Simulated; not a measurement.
# The first electron to leave Pa⁷⁺

Aim: remove one electron from each of the outer sub-shells of Pa⁷⁺ ([Hg] 6p4) in turn, let the ion relax, and find the cheapest removal. The parent's configuration is the lowest that an earlier search found at this level.

The numbers are computed with a radial shooting solver on a logarithmic mesh, Libxc functionals (scalar-relativistic Kohn-Sham, BLYP, spin-polarised, spherical densities, finite nucleus; open shells are filled with parallel spins first), except any that are marked as measured or tabulated.

4 further runs of the same task are left out: 4 set aside as unsound or not needed.

## Step 1: The atom as given

- element: protactinium (Z = 91)
- charge: +7
- electrons: 84
- configuration: [Hg] 6p4
- nuclear rms radius: 5.6995 fm

The outer shells:

Pa⁷⁺
```
[Hg] core
6p [↑↓][↑ ][↑ ]
```

In the logs a row gives level, spin channel, occupation and eigenvalue; Etot, Ekin, Encl (electron-nucleus), Eh (Hartree) and Exc are energies, all in hartree; err is the last residual, it the number of iterations.

## Step 2: The parent, Pa⁷⁺

From an earlier run at this level the parent has E = -27181.659580 hartree and these outer levels (eV):

| level | occupation | energy (eV) |
| --- | --- | --- |
| 5p up | 3 | -282.74 |
| 5p down | 3 | -282.47 |
| 5d up | 5 | -177.85 |
| 5d down | 5 | -177.43 |
| 6s up | 1 | -124.09 |
| 6s down | 1 | -122.40 |
| 6p up | 3 | -96.693 |
| 6p down | 1 | -94.807 |

## Step 3: Remove 6p: [Hg] 6p3

Input:

```text
Z 91
configuration [Hg] 6p3
relativity scalar-relativistic
functional b88,lyp
spin polarised
nucleus finite rms 5.6995 fm
c 137.035999084
```

The program printed:

```text
1s      1   1.0000       -4152.77112731
2s      1   1.0000        -776.44923134
2p      1   3.0000        -648.56988648
3s      1   1.0000        -198.16988924
3p      1   3.0000        -162.54803913
3d      1   5.0000        -131.00285050
4s      1   1.0000         -52.95715040
4p      1   3.0000         -41.30545092
4d      1   5.0000         -29.36614397
4f      1   7.0000         -16.64840578
5s      1   1.0000         -14.58859197
5p      1   3.0000         -10.98681991
5d      1   5.0000          -7.12475375
6s      1   1.0000          -5.10469345
6p      1   3.0000          -4.06783030
1s      2   1.0000       -4152.76494854
2s      2   1.0000        -776.44624184
2p      2   3.0000        -648.56517033
3s      2   1.0000        -198.16605081
3p      2   3.0000        -162.54377785
3d      2   5.0000        -130.99878396
4s      2   1.0000         -52.95083744
4p      2   3.0000         -41.29885402
4d      2   5.0000         -29.35894012
4f      2   7.0000         -16.64088600
5s      2   1.0000         -14.57247397
5p      2   3.0000         -10.97041687
5d      2   5.0000          -7.09953177
6s      2   1.0000          -5.00696901
6p      2   0.0000          -3.96112042
Etot -27177.940650269706
Ekin 31784.139334485655
Encl -68320.59403658591
Eh 9818.656707616683
Exc -460.1426557861306
err 5.9451811795249765e-09
it 15
```

E − E(parent) = 101.20 eV.

## Step 4: Remove 6s: [Xe] 4f14 5d10 6s1 6p4

Input: that of step 3 with these lines changed.

```diff
@@ -1,3 +1,3 @@
 Z 91
-configuration [Hg] 6p3
+configuration [Xe] 4f14 5d10 6s1 6p4
 relativity scalar-relativistic
```

The program printed:

```text
1s      1   1.0000       -4152.84160845
2s      1   1.0000        -776.51865051
2p      1   3.0000        -648.63856198
3s      1   1.0000        -198.24016237
3p      1   3.0000        -162.61816457
3d      1   5.0000        -131.07297670
4s      1   1.0000         -53.02720927
4p      1   3.0000         -41.37537029
4d      1   5.0000         -29.43597080
4f      1   7.0000         -16.71822997
5s      1   1.0000         -14.65492665
5p      1   3.0000         -11.05198973
5d      1   5.0000          -7.18711319
6s      1   1.0000          -5.14554548
6p      1   3.0000          -4.09860819
1s      2   1.0000       -4152.83431859
2s      2   1.0000        -776.51490292
2p      2   3.0000        -648.63370481
3s      2   1.0000        -198.23571949
3p      2   3.0000        -162.61343367
3d      2   5.0000        -131.06845813
4s      2   1.0000         -53.02009203
4p      2   3.0000         -41.36778828
4d      2   5.0000         -29.42761432
4f      2   7.0000         -16.70957166
5s      2   1.0000         -14.63762584
5p      2   3.0000         -11.03301279
5d      2   5.0000          -7.15647285
6s      2   0.0000          -5.04301788
6p      2   1.0000          -3.99247397
Etot -27176.892321324252
Ekin 31782.414772888602
Encl -68312.44974263513
Eh 9813.174906041906
Exc -460.0322576196295
err 5.486138435016498e-09
it 15
```

E − E(parent) = 129.72 eV.

## Step 5: Remove 5d: [Xe] 4f14 5d9 6s2 6p4

Input:

```text
Z 91
configuration [Xe] 4f14 5d9 6s2 6p4
relativity scalar-relativistic
functional b88,lyp
spin polarised
nucleus finite rms 5.6995 fm
c 137.035999084
```

The program printed:

```text
1s      1   1.0000       -4153.12305586
2s      1   1.0000        -776.82141166
2p      1   3.0000        -648.94101869
3s      1   1.0000        -198.52590291
3p      1   3.0000        -162.90361725
3d      1   5.0000        -131.36276704
4s      1   1.0000         -53.29845412
4p      1   3.0000         -41.64433592
4d      1   5.0000         -29.70458572
4f      1   7.0000         -16.98627763
5s      1   1.0000         -14.89168834
5p      1   3.0000         -11.27041521
5d      1   5.0000          -7.37319507
6s      1   1.0000          -5.21522907
6p      1   3.0000          -4.14673241
1s      2   1.0000       -4153.11863278
2s      2   1.0000        -776.81174797
2p      2   3.0000        -648.93124159
3s      2   1.0000        -198.51994056
3p      2   3.0000        -162.89705691
3d      2   5.0000        -131.35417521
4s      2   1.0000         -53.28690669
4p      2   3.0000         -41.63311397
4d      2   5.0000         -29.69182943
4f      2   7.0000         -16.97255365
5s      2   1.0000         -14.84734747
5p      2   3.0000         -11.22197033
5d      2   4.0000          -7.31966486
6s      2   1.0000          -5.13627835
6p      2   1.0000          -4.06564548
Etot -27174.74600021624
Ekin 31781.32653750768
Encl -68289.23245412903
Eh 9792.711790055571
Exc -459.55187365046186
err 5.521784567156439e-09
it 15
```

E − E(parent) = 188.13 eV.

## Step 6: Remove 5p: [Kr] 4d10 4f14 5s2 5p5 5d10 6s2 6p4

Input:

```text
Z 91
configuration [Kr] 4d10 4f14 5s2 5p5 5d10 6s2 6p4
relativity scalar-relativistic
functional b88,lyp
spin polarised
nucleus finite rms 5.6995 fm
c 137.035999084
```

The program printed:

```text
1s      1   1.0000       -4153.28700744
2s      1   1.0000        -776.92959745
2p      1   3.0000        -649.05331185
3s      1   1.0000        -198.63037791
3p      1   3.0000        -163.00854679
3d      1   5.0000        -131.46382026
4s      1   1.0000         -53.39981029
4p      1   3.0000         -41.74519743
4d      1   5.0000         -29.80379231
4f      1   7.0000         -17.08494650
5s      1   1.0000         -14.96184493
5p      1   3.0000         -11.32844801
5d      1   5.0000          -7.41586349
6s      1   1.0000          -5.22599406
6p      1   3.0000          -4.15471683
1s      2   1.0000       -4153.27340651
2s      2   1.0000        -776.92238571
2p      2   3.0000        -649.04240990
3s      2   1.0000        -198.62168612
3p      2   3.0000        -162.99892875
3d      2   5.0000        -131.45443134
4s      2   1.0000         -53.38518373
4p      2   3.0000         -41.73022454
4d      2   5.0000         -29.78728695
4f      2   7.0000         -17.06704288
5s      2   1.0000         -14.90609682
5p      2   2.0000         -11.27313716
5d      2   5.0000          -7.36189816
6s      2   1.0000          -5.15296949
6p      2   1.0000          -4.07660673
Etot -27170.846241870797
Ekin 31776.556833849252
Encl -68273.63667814976
Eh 9785.604645912379
Exc -459.3710434826635
err 5.837608987303111e-09
it 15
```

E − E(parent) = 294.25 eV.

## Step 7: Summary of results

| case | final configuration | Δ-SCF (eV) | −ε of the level emptied (eV) |
| --- | --- | --- | --- |
| remove 6p | [Hg] 6p3 | 101.20 | 94.807 |
| remove 6s | [Xe] 4f14 5d10 6s1 6p4 | 129.72 | 122.40 |
| remove 5d | [Xe] 4f14 5d9 6s2 6p4 | 188.13 | 177.43 |
| remove 5p | [Kr] 4d10 4f14 5s2 5p5 5d10 6s2 6p4 | 294.25 | 282.47 |

What this shows: Removal from 6p costs least (101.20 eV), ahead of 6s (129.72 eV). 6p is also the highest occupied level of the parent. NIST lists 99 eV (theoretical), between the same two configurations. Open shells are spherical and high-spin; term and fine-structure splittings are not resolved. Spin-orbit splitting is averaged out at the scalar-relativistic level.

Time and hardware: 5 timed runs behind this took 0.26 to 0.31 s of wall time each (median 0.28 s), on one thread (processor not recorded).
